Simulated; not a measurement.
# Ta4N5: O on a N site, part 2 of 3

What does O on a N site do to the electrons of Ta4N5? The defect is relaxed in a supercell and its densities are compared with the perfect crystal's.

DFT PBE, scalar-relativistic, plane waves, PAW. The steps go on from the part before.

**4. The neutral defect**

File input.yaml:

```yaml
crystal:
  lattice:
    - [3.43627, -3.43627, -6.412429]
    - [-3.436271, 3.436271, -6.412429]
    - [6.872541, 6.872541, -4.274953]
  atoms:
    - { symbol: Ta, position: [0.3397648984, 0.5276818752, 0.1982452568], spin: 0.2 }
    - { symbol: Ta, position: [0.3442673445, 0.525676398, 0.6942804532] }
    - { symbol: Ta, position: [0.6746169589, 0.8588358725, 0.1945562996] }
    - { symbol: Ta, position: [0.6772898566, 0.8589819821, 0.6943852763] }
    - { symbol: Ta, position: [0.0106422124, 0.1945907237, 0.1939574467] }
    - { symbol: Ta, position: [0.0111220382, 0.1896911269, 0.6971343681] }
    - { symbol: Ta, position: [0.6694585999, 0.2687770505, 0.0910304833], spin: 0.2 }
    - { symbol: Ta, position: [0.6617447096, 0.2754379652, 0.5887400325] }
    - { symbol: Ta, position: [0.9972098051, 0.6096779207, 0.0881875137] }
    - { symbol: Ta, position: [0.9985118721, 0.6114526252, 0.587591826] }
    - { symbol: Ta, position: [0.3312325555, 0.9429457789, 0.0878153438] }
    - { symbol: Ta, position: [0.3326080399, 0.9418049933, 0.5874916377] }
    - { symbol: Ta, position: [0.6672025432, 0.0581578839, 0.4126450162] }
    - { symbol: Ta, position: [0.6681864991, 0.0564836131, 0.9128308748] }
    - { symbol: Ta, position: [0.0009714733, 0.3893350926, 0.4138779889] }
    - { symbol: Ta, position: [0.0026572318, 0.390374449, 0.9128759497] }
    - { symbol: Ta, position: [0.3361140175, 0.7249936185, 0.4115944496] }
    - { symbol: Ta, position: [0.3283763888, 0.7316222345, 0.9109595481], spin: 0.2 }
    - { symbol: Ta, position: [0.9881288391, 0.8099907083, 0.3034855347] }
    - { symbol: Ta, position: [0.9882354982, 0.8054017974, 0.8065200523] }
    - { symbol: Ta, position: [0.3223669651, 0.1421384537, 0.3055601714] }
    - { symbol: Ta, position: [0.3245182867, 0.1417350031, 0.8060512952] }
    - { symbol: Ta, position: [0.655143094, 0.4745855896, 0.304979724] }
    - { symbol: Ta, position: [0.6626570217, 0.4734179561, 0.7961694293], spin: 0.2 }
    - { symbol: O, position: [0.5013063067, 0.4998853058, -0.0021535876], spin: 0.2 }
    - { symbol: "N", position: [0.4995698755, 0.5003114722, 0.4997058053] }
    - { symbol: "N", position: [0.8325528198, 0.8331251174, 0.0001624787] }
    - { symbol: "N", position: [0.8333841887, 0.8341086397, 0.4995093382] }
    - { symbol: "N", position: [0.1668676378, 0.1668296248, 0.000395736] }
    - { symbol: "N", position: [0.1664239753, 0.1660506949, 0.5007747422] }
    - { symbol: "N", position: [0.1577122527, 0.7683845254, 0.1090206968] }
    - { symbol: "N", position: [0.1621293076, 0.7648228142, 0.6090422059] }
    - { symbol: "N", position: [0.4927370472, 0.1005092664, 0.1087633968] }
    - { symbol: "N", position: [0.4942045536, 0.0973874222, 0.6096087828] }
    - { symbol: "N", position: [0.8255076558, 0.433843104, 0.1082027281] }
    - { symbol: "N", position: [0.8283787805, 0.4313511783, 0.6082012132] }
    - { symbol: "N", position: [0.505742096, 0.2934558108, 0.3016992222] }
    - { symbol: "N", position: [0.506053854, 0.2937677426, 0.8026013482] }
    - { symbol: "N", position: [0.8403583255, 0.6260768416, 0.3002875284] }
    - { symbol: "N", position: [0.8389683828, 0.6260634647, 0.8012886092] }
    - { symbol: "N", position: [0.1738677934, 0.960389839, 0.2995516716] }
    - { symbol: "N", position: [0.1747086607, 0.9583393852, 0.8010500502] }
    - { symbol: "N", position: [0.8249294052, 0.0419704208, 0.1989563347] }
    - { symbol: "N", position: [0.8254489887, 0.0400028171, 0.7006240345] }
    - { symbol: "N", position: [0.1603864115, 0.3742577374, 0.1994691683] }
    - { symbol: "N", position: [0.1586774764, 0.3741809243, 0.7004796378] }
    - { symbol: "N", position: [0.4935165037, 0.7062090231, 0.1973448626] }
    - { symbol: "N", position: [0.4935396295, 0.7066770534, 0.6988156095] }
    - { symbol: "N", position: [0.1712932828, 0.5696445056, 0.3899199042] }
    - { symbol: "N", position: [0.1739778909, 0.5664032271, 0.8918265871] }
    - { symbol: "N", position: [0.5047320215, 0.9029274193, 0.3907299781] }
    - { symbol: "N", position: [0.5064372976, 0.8995660418, 0.891390305] }
    - { symbol: "N", position: [0.837458056, 0.2362118293, 0.3910404606] }
    - { symbol: "N", position: [0.8396545455, 0.2340811209, 0.8910784349] }
magnetization:
  spin_polarized: true
basis:
  ecutwfc: 420
  fft_grid_basis: typed
kpoints:
  mp_grid: { grid: [2, 2, 1] }
hamiltonian:
  xc: pbe
  pseudopotentials: { kind: paw }
scf:
  occupations: { method: gaussian, width: 0.05 }
output:
  forces: true
  stress: false
  eigenvalues: true
  bader: true
  write_density: true
  volumetric_format: npy
  populations: true
```

Command:

```console
dft run input.yaml --threads 8 --pin off --max-ram 16384MiB --backend cpu --events-out ev --progress --plain --runs-dir out
```

Standard output:

```text
Warning: RAYON_NUM_THREADS=8 ignored (pool sized by the plan → 8); use --threads N
[... 10 set-up lines as earlier in the session ...]
Crystal: 54 atoms, lattice volume = 605.741 Å³
Basis set: ecut = 420 eV, 11849 PW (Γ), exchange–correlation on 108×108×144 points (8 copies of the dense FFT grid, shifted against one another)
Bands: 286, of which v1, the nominal top of the filled ones, is band 232 counted from 1 (231 counted from 0)
[... 2 set-up lines as earlier in the session ...]
Magnetic group: BNS 1.1 (UNI 1), of the structure as read, at distance tolerance 8.5e-5 Å
k-points: 4
[... 7 set-up lines as earlier in the session ...]
Initial density: superposition of atomic densities (chi_scale 0.1, normalization cell, long waves kept (reshape's long-wave potential 0.19 eV rms))
Starting moments: Σ|m| = 1 μB on 5 of 54 sites
[... 2 set-up lines as earlier in the session ...]
SCF iter   1: F=—  HF=-250147.079626 eV  |F-HF|=—  |Δ(HF+E_count)|=         —  Δρ=4.23e-2 (↑4.23e-2 ↓4.00e-2)  dr2=6.07e1  dr2_m=4.68e-2  M=0.029 μB ∫|m|=0.187 μB  β_m=0.30  ethr=3.10e-3  ⟨swp⟩=6.0  Hψ=8387  notcnv=0  defer=158
Mixer restart at iter 1: flushing history
preconditioner: auto → Resta (q_TF=auto, 2.609 Å⁻¹)  ε∞=7.1  [insulator: Δε(μ)=0.091 eV  Ē_g=10.062 eV  σ=0.050 eV  W_gap=0.80  n_scr=190 (ndim 8)  ℏωp=24.8 eV  f_vac=0.000  D(μ)=4.46/eV (n_scr^D=14)  ε∞_Penn≈7.1]
spin=Collinear: Resta preconditioning applied to the charge; magnetization (m = ρ↑ − ρ↓) channel mixes plain (no charge-response kernel on spin).
SCF iter   2: F=—  HF=-250136.330898 eV  |F-HF|=—  |Δ(HF+E_count)|=    1.07e1  Δρ=2.26e-2 (↑2.26e-2 ↓2.14e-2)  dr2=1.66e1  dr2_m=2.70e-2  M=0.009 μB ∫|m|=0.132 μB  β_m=0.44  ethr=3.10e-3  ⟨swp⟩=3.0  Hψ=3818  notcnv=0  defer=385
[... 9 lines left out ...]
SCF iter  12: F=—  HF=-250134.497511 eV  |F-HF|=—  |Δ(HF+E_count)|=   2.82e-6  Δρ=5.31e-6 (↑5.31e-6 ↓5.28e-6)  dr2=5.96e-7  dr2_m=1.05e-10  M=0.000 μB ∫|m|=0.000 μB  β_m=0.83  ethr=2.35e-9  ⟨swp⟩=2.0  Hψ=3372  notcnv=0  defer=382
SCF iter  13: F=—  HF=-250134.497513 eV  |F-HF|=—  |Δ(HF+E_count)|=   1.41e-6  Δρ=1.94e-6 (↑1.94e-6 ↓1.92e-6)  dr2=1.23e-7  dr2_m=6.61e-12  M=0.000 μB ∫|m|=0.000 μB  β_m=0.86  ethr=1.29e-10  ⟨swp⟩=3.0  Hψ=4420  notcnv=0  defer=382
SCF iter  14: F=-250134.497513 eV  HF=-250134.497513 eV  |F-HF|=3.90e-8  |Δ(HF+E_count)|=   8.89e-8  Δρ=1.22e-6 (↑1.22e-6 ↓1.22e-6)  dr2=5.49e-8  dr2_m=8.20e-13  M=0.000 μB ∫|m|=0.000 μB  ethr=2.16e-11  ⟨swp⟩=15.5  Hψ=12167  notcnv=0
SCF 1 converged in 14 iterations: F = -250134.497513 eV  dr2 = 5.49e-8
WARN: the starting moments were not kept: the SCF closed with an absolute magnetisation of 2.9e-6 μB, where they sum to 1 μB in size (5 sites). That is at most 0.1 of that sum. Measured as dr2_m measures the in/out step, that magnetisation stands 1.1e-13 eV from none, at or under the dr2_threshold of 1.0e-7 eV: it is no larger than a step whose dr2_m would equal this threshold. The system may hold no moment; this SCF shows only that its start led to no more than that. To try another start: raise the starting moments (crystal.atoms[].spin, magnetization.per_species, magnetization.initial_magnetization, or on a non-collinear deck that types none of these the spinor_matrix: blocks that start its atoms; where the total moment is fixed, keep their sum and leave initial_magnetization as it is; typed ones take the place of any that the run laid by itself, positive ones on a crystal's lanthanoids without a Hubbard term where scf.initial_density.shell_occupations: [] is typed) or, if the notice of its spin-set hold's release reads "site moments contracting" or "site moments show no strong build", lengthen the hold (scf.mixing.spin_hold: { on: { confirm: 4 } }). Each may lead to a state that holds a moment. A second SCF, from the converged charge density, with the starting moments and any scf.initial_density.shell_occupations laid on it anew, would have followed, and was not run: the deck does not ask for one (magnetization.retry_lost_moments is false, the default). To let it run, set magnetization.retry_lost_moments: true and run the deck again, where that key's refused combinations let it; where memory then withholds it, that run's warning says so.
SCF converged after 14 iterations
Magnetization: 0.0000 μB (231.5000 up, 231.5000 down)
Absolute magnetization: 0.0000 μB (∫|ρ↑−ρ↓|, with the PAW one-centre terms)
Spin contamination: 0.0000 ħ² per cell (⟨S²⟩ above its minimum at these occupations)
Per-site moments (μB) at R_I (Å): [(8.623187235129082e-8, 0.8766334038741852), (-9.078437727007775e-9, 0.8600569657328468), (-2.63332098866179e-8, 0.8619610313597125), (-2.2446676383062602e-8, 0.8614127021259871), (-3.963325714987875e-8, 0.8592112811909479), (-1.7694885903186295e-8, 0.8651156425403644), (8.829781874156018e-8, 0.8800339898580094), (-1.8383983291220415e-8, 0.8540938321235996), (4.852083561455223e-9, 0.8542920175867535), (8.945728319018215e-9, 0.8538080298739927), (-3.0700260526340578e-9, 0.853562679072212), (-8.130052460688657e-9, 0.8563973908048347), (-8.17220843132726e-9, 0.8562730399581696), (-3.786522216633007e-9, 0.8524562836029325), (3.875974005739536e-9, 0.8535910422266113), (3.5132568691269417e-9, 0.8528235708354742), (-2.0592882526396364e-8, 0.8545220174003492), (6.373909933524073e-8, 0.8806832467061045), (-2.7744154335495012e-9, 0.8638219467718274), (-2.6281273177582227e-8, 0.8590087478810173), (-7.611171287231939e-9, 0.8617164253643089), (-2.2466697714013816e-8, 0.8610200505902059), (-1.1568241070063269e-8, 0.8611410907584742), (9.494742281280926e-8, 0.8610634050188334), (3.48848750130355e-8, 0.8828269542584346), (-2.2197449637156157e-8, 0.8540938321235996), (-3.16367669677357e-8, 0.8524562836029325), (-5.128918226168946e-8, 0.8538080298739927), (-2.867902109510432e-8, 0.8528235708354742), (-4.971346378867583e-8, 0.8535910422266113), (1.9703533078155468e-8, 0.8850434588875006), (-9.108246944174524e-9, 0.8807478470945918), (-1.4712993286935152e-9, 0.8842954957875839), (-1.0276212720758857e-8, 0.8815631648305927), (5.642179231174474e-10, 0.8825472044268037), (3.5954658203078946e-9, 0.8610634050188334), (8.663662310771371e-9, 0.8809789561201646), (2.920310670421575e-8, 0.8783492880642781), (-4.880654326825626e-8, 0.8851429630062319), (3.975821020948965e-9, 0.8806781523739031), (-2.4081510486733808e-8, 0.8851711922090082), (3.850312468285016e-8, 0.8806832467061045), (3.799750322572159e-8, 0.8800339898580094), (-2.931415049668183e-8, 0.8839788180908331), (-5.567757701865014e-10, 0.8797005165826232), (-4.866727447623145e-8, 0.8836992682755483), (3.045363756447776e-8, 0.8787437537413866), (1.7778921638980706e-8, 0.8835265114085116), (-8.30157951251842e-9, 0.8766334038741852), (1.5360569292594785e-9, 0.8827748486107408), (-1.4585575775943501e-8, 0.883504243725999), (1.0457216910722884e-9, 0.8844378640491606), (-1.1085976884334978e-8, 0.8828241810271983), (1.2370845404767792e-8, 0.8874324316600063)]
Free energy (F): -250134.497513 eV
Harris-Foulkes:  -250134.497513 eV  (|F-HF|=3.90e-8)
Internal energy: -250134.495373 eV  (E = F + TS)
E sigma→0 (E₀):  -250134.496443 eV
Entropy (-TS):   -0.002139 eV (-0.040 meV/atom)
Fermi energy:    18.140987 eV
--- Per-component energies (eV) ---
  E_band       = -2134.077519
  E_kinetic    = 12795.707933
  E_local      = -19577.588161  (includes V_loc(G=0)·N_el)
  E_nonlocal   = 1713.370004
  E_hartree    = 6743.224111
  E_xc         = -7083.693839
  E_vxc        = -7239.822616  (∫ρ·V_xc dr)
  E_paw        = -205374.398207  (= ΣΔE_a)
  E_vpaw       = -3312.202082  (= ΣTr[D̂ρ^β])
  E_aug_tail   = 0.009219  (compensation charges beyond the density's cutoff)
  E_ewald      = -39351.126432
  E_smearing   = -0.002139  (= −TS)
  E_closure    = -0.000000  (closes the sum)
  Σ components = -250134.497513   (vs F -250134.497513, Δ=0.00e0)
--- Forces (eV/Å), atoms counted from 1 ---
  atom   1  Ta     0.01657213     0.03565978    -0.01848899
  atom   2  Ta    -0.00389739     0.03241094    -0.00160159
  atom   3  Ta     0.00794633     0.01627279    -0.00348084
  atom   4  Ta     0.01964964     0.00960968     0.00389967
  atom   5  Ta    -0.01989321    -0.02112632     0.01382094
  atom   6  Ta    -0.00086380     0.01084127    -0.01231970
  atom   7  Ta    -0.00663929    -0.00106936     0.00870631
  atom   8  Ta     0.04024752     0.01528829    -0.00671475
  atom   9  Ta     0.00039959    -0.02182820     0.03263462
  atom  10  Ta     0.00120434     0.00630635     0.01295360
  atom  11  Ta    -0.00625996     0.01765936     0.01603070
  atom  12  Ta    -0.00940112     0.01651071     0.00035491
  atom  13  Ta     0.00477811     0.00202603    -0.00404094
  atom  14  Ta     0.00728612    -0.01665516    -0.01884160
  atom  15  Ta    -0.02331509    -0.03702443    -0.00604958
  atom  16  Ta     0.00104037     0.02308765    -0.00865995
  atom  17  Ta    -0.03231486    -0.03753633     0.01770414
  atom  18  Ta     0.00377447    -0.01083655     0.00984921
  atom  19  Ta    -0.00881008    -0.02015644     0.00305142
  atom  20  Ta     0.01581566     0.00691606    -0.03277808
  atom  21  Ta    -0.02370598    -0.03089525    -0.00665020
  atom  22  Ta    -0.01330763    -0.02215162    -0.00699060
  atom  23  Ta     0.00967094    -0.02164389     0.00516270
  atom  24  Ta     0.00191407     0.01863500    -0.00407067
  atom  25  O      0.00396781    -0.00960317     0.00122628
  atom  26  N     -0.00538523    -0.00833694     0.00126801
  atom  27  N      0.00626021     0.00250735    -0.00869974
  atom  28  N      0.00293113    -0.01297371    -0.00255993
  atom  29  N     -0.00587421     0.01082189     0.00044873
  atom  30  N      0.00081369     0.01649578     0.00469229
  atom  31  N      0.00900413    -0.00676226    -0.01577181
  atom  32  N      0.01036855    -0.01048769     0.01607842
  atom  33  N     -0.00624284    -0.00726224    -0.01569748
  atom  34  N     -0.01799052    -0.00680244     0.00386503
  atom  35  N     -0.01203227    -0.01461356    -0.01613896
  atom  36  N     -0.00156273    -0.01405282    -0.01222181
  atom  37  N     -0.01778778    -0.02329784    -0.00647492
  atom  38  N      0.00896589     0.00756388     0.00185218
  atom  39  N     -0.01387740    -0.00358197    -0.00030555
  atom  40  N      0.00009439    -0.01673374     0.01198737
  atom  41  N     -0.01347325     0.00349849    -0.00160512
  atom  42  N     -0.01620459     0.00009932     0.02080396
  atom  43  N      0.00867129     0.01442256    -0.00778058
  atom  44  N      0.00630324     0.01503817    -0.00257012
  atom  45  N     -0.00179254     0.01677118     0.01411411
  atom  46  N      0.00969818     0.00004424     0.01779320
  atom  47  N     -0.00079959    -0.00416387    -0.00096564
  atom  48  N      0.02518708     0.00234116     0.00421315
  atom  49  N      0.01716345     0.02344283     0.00328249
  atom  50  N      0.00686223     0.01554161     0.00579322
  atom  51  N      0.01162434    -0.00512964    -0.00127451
  atom  52  N      0.01530377     0.01465538    -0.00070535
  atom  53  N     -0.01333625     0.01370185    -0.00627457
  atom  54  N      0.00123654     0.01655133    -0.00185291
  max |Σ_I F_I| component: 1.24e-5 eV/Å
--- Band table (eV; the first three rows and the last of 8) ---
[... 4 lines left out ...]
--- Löwdin populations: 54 sites ---
  site symbol       q [e]    m [muB]
     0     Ta     11.9904     0.0000
     1     Ta     11.9990    -0.0000
     2     Ta     12.0098    -0.0000
     3     Ta     11.9986    -0.0000
     4     Ta     12.0037    -0.0000
     5     Ta     11.9931    -0.0000
     6     Ta     12.0125     0.0000
     7     Ta     12.0471    -0.0000
     8     Ta     12.0458     0.0000
     9     Ta     12.0359     0.0000
    10     Ta     12.0436    -0.0000
    11     Ta     12.0345    -0.0000
    12     Ta     12.0393    -0.0000
    13     Ta     12.0417    -0.0000
    14     Ta     12.0220     0.0000
    15     Ta     12.0397     0.0000
    16     Ta     12.0430    -0.0000
    17     Ta     12.0186     0.0000
    18     Ta     11.9854    -0.0000
    19     Ta     12.0034    -0.0000
    20     Ta     11.9942    -0.0000
    21     Ta     12.0084    -0.0000
    22     Ta     11.9938    -0.0000
    23     Ta     11.9679     0.0000
    24      O      6.6212     0.0000
    25      N      5.6526    -0.0000
    26      N      5.6497    -0.0000
    27      N      5.6568    -0.0000
    28      N      5.6491    -0.0000
    29      N      5.6572    -0.0000
    30      N      5.7371     0.0000
    31      N      5.7389    -0.0000
    32      N      5.7392    -0.0000
    33      N      5.7339    -0.0000
    34      N      5.7384    -0.0000
    35      N      5.7174    -0.0000
    36      N      5.7547     0.0000
    37      N      5.7443     0.0000
    38      N      5.7577    -0.0000
    39      N      5.7480     0.0000
    40      N      5.7565    -0.0000
    41      N      5.7354     0.0000
    42      N      5.7332     0.0000
    43      N      5.7552    -0.0000
    44      N      5.7515    -0.0000
    45      N      5.7571    -0.0000
    46      N      5.7453     0.0000
    47      N      5.7595     0.0000
    48      N      5.7303    -0.0000
    49      N      5.7407     0.0000
    50      N      5.7358    -0.0000
    51      N      5.7406     0.0000
    52      N      5.7440    -0.0000
    53      N      5.7499     0.0000
  spilling = 0.004098 (of n_electrons = 463.000000)
--- Bader charges: 54 sites ---
  site symbol  charge [e]  shift [e]    m [muB]
     0     Ta      2.1019     0.0003     0.0000
     1     Ta      2.1229     0.0004     0.0000
     2     Ta      2.1023     0.0003     0.0000
     3     Ta      2.1250     0.0004     0.0000
     4     Ta      2.1082     0.0003     0.0000
     5     Ta      2.1302     0.0004     0.0000
     6     Ta      2.0703     0.0002     0.0000
     7     Ta      2.0452     0.0001     0.0000
     8     Ta      2.0543     0.0002     0.0000
     9     Ta      2.0607     0.0001     0.0000
    10     Ta      2.0593     0.0003     0.0000
    11     Ta      2.0701     0.0003     0.0000
    12     Ta      2.0602     0.0002     0.0000
    13     Ta      2.0597     0.0002     0.0000
    14     Ta      2.0833     0.0003     0.0000
    15     Ta      2.0616     0.0002     0.0000
    16     Ta      2.0505     0.0001     0.0000
    17     Ta      2.0574     0.0002     0.0000
    18     Ta      2.1429     0.0004     0.0000
    19     Ta      2.1083     0.0003     0.0000
    20     Ta      2.1325     0.0005     0.0000
    21     Ta      2.1047     0.0003     0.0000
    22     Ta      2.1335     0.0005     0.0000
    23     Ta      2.1474     0.0006     0.0000
    24      O     -1.3253     0.0001     0.0000
    25      N     -1.6091     0.0023     0.0000
    26      N     -1.6061     0.0024     0.0000
    27      N     -1.6088     0.0022     0.0000
    28      N     -1.6060     0.0024     0.0000
    29      N     -1.6075     0.0022     0.0000
    30      N     -1.7071     0.0000     0.0000
    31      N     -1.7002     0.0001     0.0000
    32      N     -1.7009     0.0001     0.0000
    33      N     -1.7029     0.0001     0.0000
    34      N     -1.7018     0.0001     0.0000
    35      N     -1.7030     0.0003     0.0000
    36      N     -1.7077     0.0003     0.0000
    37      N     -1.6979     0.0003     0.0000
    38      N     -1.6953     0.0005     0.0000
    39      N     -1.6976     0.0003     0.0000
    40      N     -1.6969     0.0004     0.0000
    41      N     -1.6998     0.0001     0.0000
    42      N     -1.7001     0.0001     0.0000
    43      N     -1.6967     0.0004     0.0000
    44      N     -1.7010     0.0003     0.0000
    45      N     -1.6967     0.0005     0.0000
    46      N     -1.7006     0.0003     0.0000
    47      N     -1.7095     0.0004     0.0000
    48      N     -1.6974     0.0000     0.0000
    49      N     -1.6994     0.0002     0.0000
    50      N     -1.7044     0.0000     0.0000
    51      N     -1.6995     0.0002     0.0000
    52      N     -1.6999     0.0002     0.0000
    53      N     -1.7136     0.0002     0.0000
  estimated error of the sums over rays = 8.7e-4 e
```

Wall time 2 min (8 threads of Arm Neoverse V2, shared host); peak memory 5.1 GiB.

Density of the defect cell less that of the perfect one in a lattice plane of the grid's cell (edges 8.05 and 10.62 Å, at 0.493 of the third edge), which holds O and N.

Values in e/Å³, 12 rows by 10 columns:
```
-0.04  0.01  0.01  0.01 -0.03 -0.05 -0.09 -0.04  0.06 -0.01
-0.05  0.01 -0.02  0.17  0.03 -0.06 -0.06 -0.03  0.00 -0.01
 0.01  0.02 -0.01 -0.13  0.01  0.00  0.01 -0.09 -0.02  0.01
 0.01  0.03  0.01  0.00 -0.01 -0.02  0.02  0.08 -0.03  0.00
 0.00  0.01  0.01  0.01  0.00 -0.01  0.00  0.01  0.01  0.01
 0.01  0.00  0.00  0.00  0.00  0.00  0.00  0.00  0.00  0.01
 0.00  0.01  0.01  0.01  0.00  0.00  0.00  0.01 -0.01 -0.01
 0.00  0.00 -0.02  0.13  0.03 -0.01 -0.01  0.00  0.01  0.01
 0.01  0.01 -0.01 -0.08  0.00 -0.01  0.01 -0.17 -0.03  0.01
-0.04  0.00  0.01 -0.02 -0.04 -0.08  0.03  0.16 -0.03  0.00
-0.03  0.02  0.07 -0.02 -0.11 -0.13 -0.04  0.01  0.01  0.00
 0.01  0.01  0.01 -0.01  0.04  3.86  0.01 -0.01  0.01  0.00
```
Columns run along the first of these edges and rows up along the second, over one cell in 10 and 12 even steps from the bottom left corner. Atoms in the plane (fractional): O at (0.50, 1.00), N at (0.50, 0.50), N at (0.10, 0.11), N at (0.10, 0.61), N at (0.29, 0.30), N at (0.29, 0.80), N at (0.71, 0.20), N at (0.71, 0.70), N at (0.90, 0.39), N at (0.90, 0.89).

[end of part 2 of 3]
